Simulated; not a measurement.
# CO on a two-dimensional sheet of MnBr₂: a probe moved over the surface at fixed height, part 2 of 4

Aim: map the energy of CO on a two-dimensional sheet of MnBr₂ (3 atoms of substrate and one adsorbate in a 1 × 1 cell) over two coordinates, and find its wells, ridges and stiffness.

DFT PBE+D3(BJ), scalar-relativistic, plane waves, PAW. The steps go on from the part before.

## Step 4: The run at (2/6, 4/6) of the map's two axes

The COD entry's cell or inner coordinates are ideal or old and differ from later refinements, so a difference from it is no clean test against experiment.

input.yaml

```yaml
crystal:
  lattice:
    - [3.8217863377, 0.0, 0.0]
    - [-1.9108931689, 3.3097640563, 0.0]
    - [0.0, 0.0, 21.9000832902]
  atoms:
    - { symbol: Br, position: [0.6666666667, 0.3333333333, 0.1826477072], spin: 0.12 }
    - { symbol: Mn, position: [0.0, 0.0, 0.2522840471], spin: 4.86 }
    - { symbol: Br, position: [0.3333333333, 0.6666666667, 0.3219203871], spin: 0.12 }
    - { symbol: O, position: [0.6666666667, 1.3333333333, 0.4908695162] }
    - { symbol: C, position: [0.6666666667, 1.3333333333, 0.5433807321] }
basis:
  ecutwfc: 420
kpoints:
  mp_grid: { grid: [9, 9, 1] }
hamiltonian:
  xc: pbe
  dispersion: d3bj
scf:
  occupations: { method: gaussian, width: 0.05 }
output:
  forces: true
  eigenvalues: true
  populations: true
magnetization:
  spin_polarized: true
efield:
  axis: 3
  dipole_correction: true
  ramp_width: 0.04
```

On the command line:

```
$ dft run input.yaml --threads 1 --pin off --max-ram 3072MiB --backend cpu --events-out ev --progress --plain --runs-dir out
```

What it wrote:

```text
Warning: RAYON_NUM_THREADS=1 ignored (pool sized by the plan → 1); use --threads N
Engine: dft, aarch64-unknown-linux-gnu
Pseudopotentials: kind: paw
Pseudopotential: Br, paw, valence charge 7, recommended cutoff 420 eV (normal), Br.paw
Pseudopotential: Mn, paw, valence charge 15, recommended cutoff 420 eV (normal), Mn.paw
Pseudopotential: O, paw, valence charge 6, recommended cutoff 420 eV (normal), O.paw
Pseudopotential: C, paw, valence charge 4, recommended cutoff 420 eV (normal), C.paw
Functional definition: PBE
  parameter kappa = 0.804
  parameter beta = 0.06672455060314922
  exchange = pbe_x(kappa = kappa, mu = beta*pi^2/3)
  correlation = pbe_c(beta = beta)
Crystal: 5 atoms, lattice volume = 277.019 Å³
Basis set: ecut = 420 eV, 5401 PW (Γ), exchange–correlation on 54×54×300 points (8 copies of the dense FFT grid, shifted against one another)
Bands: 28, of which v1, the nominal top of the filled ones, is band 20 counted from 1 (19 counted from 0)
Symmetry: 6 space group operations
k-points: 12 of 81 (time reversal used)
Non-local potential: Br, projectors of the file, l = 0: 2, l = 1: 2, l = 2: 2
Non-local potential: Mn, projectors of the file, l = 0: 3, l = 1: 2, l = 2: 3, l = 3: 1
Non-local potential: O, projectors of the file, l = 0: 2, l = 1: 2, l = 2: 1
Non-local potential: C, projectors of the file, l = 0: 2, l = 1: 2, l = 2: 1
PAW form: soft (Blöchl's): semilocal exchange-correlation on the pseudo side does not see the compensation charge
PAW one-centre angular grid: Br, 110 points (default); XC on 64 Gauss nodes
PAW one-centre angular grid: Mn, 590 points (default); XC on 64 Gauss nodes
PAW one-centre angular grid: O, 110 points (default); XC on 64 Gauss nodes
PAW one-centre angular grid: C, 110 points (default); XC on 64 Gauss nodes
Starting moments: Σ|m| = 5.1 μB on 3 of 5 sites
Initial wavefunctions: pseudopotential atomic-orbital guess
Functional: x = pbe(κ = 0.804, μ = 0.2195149727645171), c = pbe(β = 0.06672455060314922)
SCF iter   1: F=—  HF=-10284.575015 eV  |F-HF|=—  |Δ(HF+E_count)|=         —  Δρ=2.06e-2 (↑2.06e-2 ↓1.91e-2)  dr2=2.92e0  dr2_m=2.10e-2  M=5.000 μB ∫|m|=5.001 μB  β_m=1.00  ethr=3.10e-3  p=-0.000 e·Å  D=-3.23e-8 V/Å  ΔV_dip=0.00 eV  dr2_dipole=5.73e-3  V_vac-E_F(+/−)=5.04/5.04 eV  ⟨swp⟩=10.8  Hψ=4052  notcnv=0
Mixer restart at iter 1: flushing history
efield: sawtooth ramp at fractional position 0.8430 (placed from the atoms, in the widest stretch of the axis that holds none; the zero of the levels goes with the place), width 0.0400; the density the first Hamiltonian is built on has a dipole p = -0.000 e·Å; the dipole correction subtracts the counter field D = -3.23e-8 V/Å, which shifts the + side's vacuum level by +0.00 eV against the − side's; the planar-averaged density in the ramp window peaks in size at 1.2e-6 e/Å³
preconditioner: auto → Resta (q_TF=auto, 1.968 Å⁻¹)  ε∞=2.5  [insulator: Δε(μ)=1.239 eV  Ē_g=9.715 eV  σ=0.050 eV  W_gap=1.00  n_scr=30 (ndim 8)  ℏωp=12.0 eV  f_vac=0.537  D(μ)=0.00/eV (n_scr^D=0)  ε∞_Penn≈2.5  vacuum switching on, ρ_ref=6.8e-3 e/Å³]
spin=Collinear: Resta preconditioning applied to the charge; magnetization (m = ρ↑ − ρ↓) channel mixes plain (no charge-response kernel on spin).
SCF iter   2: F=—  HF=-10284.583669 eV  |F-HF|=—  |Δ(HF+E_count)|=   8.65e-3  Δρ=1.13e-2 (↑1.07e-2 ↓1.13e-2)  dr2=7.77e-1  dr2_m=2.58e-3  M=5.000 μB ∫|m|=5.001 μB  β_m=0.39  ethr=3.10e-3  p=0.020 e·Å  D=1.28e-2 V/Å  ΔV_dip=-0.28 eV  dr2_dipole=3.82e-3  V_vac-E_F(+/−)=4.62/4.90 eV  ⟨swp⟩=2.4  Hψ=1385  notcnv=0  defer=64
density mixer auto → msr1: gapped (density of states about μ 0.15 of a free-electron gas's, 30 screened modes)
SCF iter   3: F=—  HF=-10284.811129 eV  |F-HF|=—  |Δ(HF+E_count)|=   2.27e-1  Δρ=5.77e-3 (↑5.40e-3 ↓5.77e-3)  dr2=2.03e-1  dr2_m=6.12e-3  M=5.000 μB ∫|m|=5.003 μB  β_m=0.46  ethr=1.99e-3  p=-0.013 e·Å  D=-8.64e-3 V/Å  ΔV_dip=0.19 eV  dr2_dipole=1.29e-4  V_vac-E_F(+/−)=5.15/4.96 eV  ⟨swp⟩=2.1  Hψ=1116  notcnv=0  defer=63
SCF iter   4: F=—  HF=-10284.905926 eV  |F-HF|=—  |Δ(HF+E_count)|=   9.48e-2  Δρ=2.07e-3 (↑1.65e-3 ↓2.07e-3)  dr2=1.43e-2  dr2_m=2.86e-3  M=5.000 μB ∫|m|=5.002 μB  β_m=0.53  ethr=5.21e-4  p=-0.019 e·Å  D=-1.26e-2 V/Å  ΔV_dip=0.28 eV  dr2_dipole=8.85e-5  V_vac-E_F(+/−)=5.40/5.13 eV  ⟨swp⟩=2.0  Hψ=1280  notcnv=0  defer=63
SCF iter   5: F=—  HF=-10284.914405 eV  |F-HF|=—  |Δ(HF+E_count)|=   8.48e-3  Δρ=9.12e-4 (↑9.12e-4 ↓5.38e-4)  dr2=1.78e-3  dr2_m=9.56e-4  M=5.000 μB ∫|m|=5.001 μB  β_m=0.57  ethr=3.67e-5  p=-0.024 e·Å  D=-1.55e-2 V/Å  ΔV_dip=0.34 eV  dr2_dipole=2.05e-7  V_vac-E_F(+/−)=5.48/5.14 eV  ⟨swp⟩=2.0  Hψ=1183  notcnv=0  defer=63
SCF iter   6: F=—  HF=-10284.915065 eV  |F-HF|=—  |Δ(HF+E_count)|=   6.60e-4  Δρ=1.57e-4 (↑1.57e-4 ↓1.26e-4)  dr2=9.00e-5  dr2_m=1.92e-5  M=5.000 μB ∫|m|=5.001 μB  β_m=0.79  ethr=4.56e-6  p=-0.025 e·Å  D=-1.61e-2 V/Å  ΔV_dip=0.35 eV  dr2_dipole=6.45e-7  V_vac-E_F(+/−)=5.52/5.16 eV  ⟨swp⟩=2.0  Hψ=1107  notcnv=0  defer=63
SCF iter   7: F=—  HF=-10284.915183 eV  |F-HF|=—  |Δ(HF+E_count)|=   1.18e-4  Δρ=3.58e-5 (↑3.42e-5 ↓3.58e-5)  dr2=8.91e-6  dr2_m=2.52e-7  M=5.000 μB ∫|m|=5.001 μB  β_m=0.80  ethr=2.31e-7  p=-0.026 e·Å  D=-1.67e-2 V/Å  ΔV_dip=0.37 eV  dr2_dipole=3.50e-8  V_vac-E_F(+/−)=5.52/5.15 eV  ⟨swp⟩=2.0  Hψ=1036  notcnv=0  defer=63
SCF iter   8: F=—  HF=-10284.915182 eV  |F-HF|=—  |Δ(HF+E_count)|=   8.09e-7  Δρ=5.71e-6 (↑5.71e-6 ↓4.49e-6)  dr2=2.42e-7  dr2_m=2.03e-8  M=5.000 μB ∫|m|=5.001 μB  β_m=0.85  ethr=2.28e-8  p=-0.026 e·Å  D=-1.68e-2 V/Å  ΔV_dip=0.37 eV  dr2_dipole=3.05e-9  V_vac-E_F(+/−)=5.52/5.15 eV  ⟨swp⟩=2.0  Hψ=994  notcnv=0  defer=63
SCF iter   9: F=-10284.915182 eV  HF=-10284.915182 eV  |F-HF|=1.20e-8  |Δ(HF+E_count)|=   1.58e-7  Δρ=2.05e-6 (↑2.05e-6 ↓1.03e-6)  dr2=2.75e-8  dr2_m=2.36e-9  M=5.000 μB ∫|m|=5.001 μB  ethr=2.56e-10  p=-0.026 e·Å  D=-1.68e-2 V/Å  ΔV_dip=0.37 eV  dr2_dipole=6.83e-11  V_vac-E_F(+/−)=5.52/5.15 eV  ⟨swp⟩=11.1  Hψ=3678  notcnv=0
SCF 1 converged in 9 iterations: F = -10284.915182 eV  dr2 = 2.75e-8
SCF converged after 9 iterations
Magnetization: 5.0000 μB (22.0000 up, 17.0000 down)
Absolute magnetization: 5.0002 μB (∫|ρ↑−ρ↓|, with the PAW one-centre terms)
Spin contamination: 0.0076 ħ² per cell (⟨S²⟩ above its minimum at these occupations)
Per-site moments (μB) at R_I (Å): [(0.11121659464988752, 1.1064258609674293), (4.41449633508223, 1.1064258609674293), (0.11131370372244377, 1.1064258614810625), (8.379542396406015e-5, 0.4743750007753661), (3.597333311342959e-5, 0.4743750007753661)]
Free energy (F): -10284.915182 eV
Harris-Foulkes:  -10284.915182 eV  (|F-HF|=1.20e-8)
Internal energy: -10284.915182 eV  (E = F + TS)
E sigma→0 (E₀):  -10284.915182 eV
Fermi energy:    -1.319737 eV
Dipole field:    D = -0.016763 V/Å  (p = -0.025662 e·Å, saw-weighted, corrected)
Work function:   Φ+ = 5.5211 eV   Φ− = 5.1540 eV
Levels:          The Fermi level and band energies are counted from a zero that moves with the ramp; work functions are not
--- Per-component energies (eV) ---
  E_band       = -720.878033
  E_kinetic    = 817.060742
  E_local      = -18377.929929  (includes V_loc(G=0)·N_el)
  E_nonlocal   = 472.517622
  E_hartree    = 8619.156467
  E_xc         = -755.848069
  E_vxc        = -494.375991  (∫ρ·V_xc dr)
  E_paw        = -6058.143141  (= ΣΔE_a)
  E_vpaw       = -375.833647  (= ΣTr[D̂ρ^β])
  E_aug_tail   = 0.002422  (compensation charges beyond the density's cutoff)
  E_efield     = 0.000215  (sawtooth field / dipole correction)
  E_vefield    = -0.631944  (∫n·V_field dr)
  E_ewald      = 4999.022648
  E_disp       = -0.754159  (pairwise vdW)
  E_smearing   = -0.000000  (= −TS)
  E_closure    = 0.000000  (closes the sum)
  Σ components = -10284.915182   (vs F -10284.915182, Δ=0.00e0)
--- Forces (eV/Å), atoms counted from 1 ---
  atom   1  Br     0.00000000     0.00000000     0.00243496
  atom   2  Mn    -0.00000000     0.00000000     0.00815925
  atom   3  Br     0.00000000    -0.00000000     0.02680496
  atom   4  O     -0.00000000     0.00000000     1.53485762
  atom   5  C      0.00000000    -0.00000000    -1.57227367
  max |Σ_I F_I| component: 1.69e-5 eV/Å
--- Band table (eV; the first three rows and the last of 24) ---
  k-point 0 ↑: bands = ["-83.1594", "-51.9151", "-51.9148", "-51.9148", "-25.5063", "-17.2244", "-16.7099", "-10.6570", "-7.9129", "-7.9129", "-6.8350", "-5.8889", "-5.6804", "-5.6804", "-4.3430", "-4.3430", "-4.1394", "-3.9925", "-3.5711", "-3.5711", "-2.0571", "-2.0571", "1.2196", "1.9996", "1.9996", "2.5532", "3.5291", "3.8396"]
  k-point 1 ↑: bands = ["-83.1594", "-51.9152", "-51.9150", "-51.9149", "-25.5027", "-17.1651", "-16.6843", "-10.6458", "-7.9780", "-7.9250", "-6.7486", "-5.8374", "-5.8048", "-5.6560", "-4.6182", "-4.4605", "-4.1779", "-4.0308", "-3.5658", "-3.5428", "-2.3723", "-2.1136", "1.6531", "1.8199", "1.9696", "3.0749", "3.6950", "3.9562"]
  k-point 2 ↑: bands = ["-83.1593", "-51.9163", "-51.9152", "-51.9149", "-25.4935", "-17.0065", "-16.6205", "-10.6171", "-8.1285", "-7.9552", "-6.5703", "-6.0854", "-5.6640", "-5.6059", "-5.3812", "-4.6536", "-4.2545", "-4.0750", "-3.6276", "-3.6027", "-2.6911", "-2.1943", "1.3934", "1.8959", "2.4213", "3.3711", "4.1060", "4.4045"]
  k-point 11 ↓: bands = ["-78.3190", "-47.1713", "-47.1713", "-47.1604", "-25.4712", "-16.3923", "-16.3923", "-10.5472", "-8.2394", "-8.2391", "-6.1422", "-5.8054", "-5.8050", "-5.2905", "-5.0954", "-4.4882", "-4.4858", "0.0081", "0.1663", "0.1670", "0.7518", "0.7544", "1.0767", "1.0805", "3.9429", "5.2044", "5.2563", "6.3055"]
--- Löwdin populations: 5 sites ---
  site symbol       q [e]    m [muB]
     0     Br      7.4390     0.1716
     1     Mn     13.9621     4.6278
     2     Br      7.4386     0.1715
     3      O      6.0885     0.0000
     4      C      3.7583     0.0002
  spilling = 0.008038 (of n_electrons = 39.000000)
```

It took 22 s on 1 thread of Arm Neoverse V2, shared host; peak memory 0.53 GiB.

Read from this run: gap on the mesh 1.48 eV; ionisation potential 6.26 eV (top face), 5.89 eV (bottom face); electron affinity 4.78 eV (top face), 4.41 eV (bottom face); dipole along +c -0.026 e·Å per cell.

## Step 5: Grid point (4/6, 2/6) of the map's two axes

input.yaml: that of step 4 with these lines changed.

```diff
@@ -9,4 +9,4 @@
     - { symbol: Br, position: [0.3333333333, 0.6666666667, 0.3219203871], spin: 0.12 }
-    - { symbol: O, position: [0.6666666667, 1.3333333333, 0.4908695162] }
-    - { symbol: C, position: [0.6666666667, 1.3333333333, 0.5433807321] }
+    - { symbol: O, position: [1.0, 1.0, 0.4908695162] }
+    - { symbol: C, position: [1.0, 1.0, 0.5433807321] }
 basis:
```

On the command line:

```
$ dft run input.yaml --threads 1 --pin off --max-ram 3072MiB --backend cpu --events-out ev --progress --plain --runs-dir out
```

What it wrote:

```text
[... 43 lines left out ...]
SCF 1 converged in 9 iterations: F = -10284.915278 eV  dr2 = 2.67e-8
SCF converged after 9 iterations
Magnetization: 5.0000 μB (22.0000 up, 17.0000 down)
Absolute magnetization: 5.0002 μB (∫|ρ↑−ρ↓|, with the PAW one-centre terms)
Spin contamination: 0.0076 ħ² per cell (⟨S²⟩ above its minimum at these occupations)
Per-site moments (μB) at R_I (Å): [(0.11123309092464646, 1.1064258609674293), (4.414497765006168, 1.1064258609674293), (0.11128882346556512, 1.1064258614810625), (7.803628386096584e-5, 0.4743750007753661), (3.2928192060507615e-5, 0.4743750007753661)]
Free energy (F): -10284.915278 eV
Harris-Foulkes:  -10284.915278 eV  (|F-HF|=1.04e-8)
Internal energy: -10284.915278 eV  (E = F + TS)
E sigma→0 (E₀):  -10284.915278 eV
Fermi energy:    -1.319394 eV
Dipole field:    D = -0.016709 V/Å  (p = -0.025580 e·Å, saw-weighted, corrected)
Work function:   Φ+ = 5.5201 eV   Φ− = 5.1542 eV
Levels:          The Fermi level and band energies are counted from a zero that moves with the ramp; work functions are not
--- Per-component energies (eV) ---
  E_band       = -720.872826
  E_kinetic    = 817.061042
  E_local      = -18378.247761  (includes V_loc(G=0)·N_el)
  E_nonlocal   = 472.517746
  E_hartree    = 8619.316698
  E_xc         = -755.848197
  E_vxc        = -494.376126  (∫ρ·V_xc dr)
  E_paw        = -6058.143232  (= ΣΔE_a)
  E_vpaw       = -375.833810  (= ΣTr[D̂ρ^β])
  E_aug_tail   = 0.002422  (compensation charges beyond the density's cutoff)
  E_efield     = 0.000214  (sawtooth field / dipole correction)
  E_vefield    = -0.629911  (∫n·V_field dr)
  E_ewald      = 4999.180000
  E_disp       = -0.754209  (pairwise vdW)
  E_smearing   = -0.000000  (= −TS)
  E_closure    = 0.000000  (closes the sum)
  Σ components = -10284.915278   (vs F -10284.915278, Δ=0.00e0)
--- Forces (eV/Å), atoms counted from 1 ---
  atom   1  Br     0.00000000     0.00000000     0.00239326
  atom   2  Mn    -0.00000000     0.00000000     0.00863367
  atom   3  Br     0.00000000    -0.00000000     0.02650613
  atom   4  O     -0.00000000    -0.00000000     1.53491881
  atom   5  C      0.00000000     0.00000000    -1.57247096
  max |Σ_I F_I| component: 1.91e-5 eV/Å
--- Band table (eV; the first three rows and the last of 24) ---
  k-point 0 ↑: bands = ["-83.1590", "-51.9147", "-51.9144", "-51.9144", "-25.5069", "-17.2240", "-16.7095", "-10.6579", "-7.9134", "-7.9134", "-6.8346", "-5.8894", "-5.6800", "-5.6800", "-4.3426", "-4.3426", "-4.1390", "-3.9921", "-3.5706", "-3.5706", "-2.0567", "-2.0567", "1.2205", "1.9991", "1.9991", "2.5542", "3.5295", "3.8386"]
  k-point 1 ↑: bands = ["-83.1590", "-51.9148", "-51.9147", "-51.9145", "-25.5033", "-17.1647", "-16.6839", "-10.6466", "-7.9786", "-7.9255", "-6.7482", "-5.8377", "-5.8047", "-5.6556", "-4.6178", "-4.4601", "-4.1774", "-4.0304", "-3.5654", "-3.5424", "-2.3720", "-2.1132", "1.6546", "1.8189", "1.9691", "3.0765", "3.6954", "3.9518"]
  k-point 2 ↑: bands = ["-83.1590", "-51.9159", "-51.9148", "-51.9145", "-25.4941", "-17.0060", "-16.6201", "-10.6179", "-8.1290", "-7.9558", "-6.5699", "-6.0850", "-5.6647", "-5.6055", "-5.3805", "-4.6532", "-4.2541", "-4.0748", "-3.6273", "-3.6023", "-2.6907", "-2.1939", "1.3929", "1.8953", "2.4226", "3.3688", "4.1052", "4.4128"]
  k-point 11 ↓: bands = ["-78.3187", "-47.1709", "-47.1709", "-47.1601", "-25.4718", "-16.3919", "-16.3919", "-10.5481", "-8.2400", "-8.2397", "-6.1416", "-5.8050", "-5.8045", "-5.2935", "-5.0923", "-4.4878", "-4.4858", "0.0087", "0.1666", "0.1673", "0.7513", "0.7521", "1.0791", "1.0799", "3.9529", "5.1969", "5.2048", "6.5812"]
--- Löwdin populations: 5 sites ---
  site symbol       q [e]    m [muB]
     0     Br      7.4389     0.1716
     1     Mn     13.9621     4.6278
     2     Br      7.4387     0.1715
     3      O      6.0885     0.0000
     4      C      3.7583     0.0001
  spilling = 0.008037 (of n_electrons = 39.000000)
```

Wall time 22 s (1 thread of Arm Neoverse V2, shared host); peak memory 0.53 GiB.

Read from this run: gap on the mesh 1.48 eV; ionisation potential 6.26 eV (top face), 5.89 eV (bottom face); electron affinity 4.78 eV (top face), 4.42 eV (bottom face); dipole along +c -0.026 e·Å per cell.

## Step 6: Grid point (0/6, 1/6) of the map's two axes

input.yaml: that of step 5 with these lines changed.

```diff
@@ -9,4 +9,4 @@
     - { symbol: Br, position: [0.3333333333, 0.6666666667, 0.3219203871], spin: 0.12 }
-    - { symbol: O, position: [1.0, 1.0, 0.4908695162] }
-    - { symbol: C, position: [1.0, 1.0, 0.5433807321] }
+    - { symbol: O, position: [0.3333333333, 0.8333333333, 0.4908695162] }
+    - { symbol: C, position: [0.3333333333, 0.8333333333, 0.5433807321] }
 basis:
```

On the command line:

```
$ dft run input.yaml --threads 1 --pin off --max-ram 3072MiB --backend cpu --events-out ev --progress --plain --runs-dir out
```

What it wrote (excerpt; [...] marks lines left out):

```text
Warning: RAYON_NUM_THREADS=1 ignored (pool sized by the plan → 1); use --threads N
[...]
[... 5 set-up lines as earlier in the session ...]
[...]
  atom   3  Br     0.00188152    -0.00355516     0.00965968
  atom   4  O     -0.00245351     0.00420875     1.55214222
  atom   5  C      0.00055795    -0.00095722    -1.56921826
[...]
--- Band table (eV; the first three rows and the last of 82) ---
[...]
--- Löwdin populations: 5 sites ---
  site symbol       q [e]    m [muB]
     0     Br      7.4390     0.1717
     1     Mn     13.9623     4.6278
     2     Br      7.4384     0.1714
     3      O      6.0885     0.0001
     4      C      3.7585     0.0001
  spilling = 0.008037 (of n_electrons = 39.000000)
```

Run time: 70 s. Hardware: 1 thread of Arm Neoverse V2, shared host; peak memory 0.78 GiB.

From the log: gap on the mesh 1.48 eV; ionisation potential 6.23 eV (top face), 5.89 eV (bottom face); electron affinity 4.75 eV (top face), 4.42 eV (bottom face); dipole along +c -0.023 e·Å per cell.

[end of part 2 of 4]
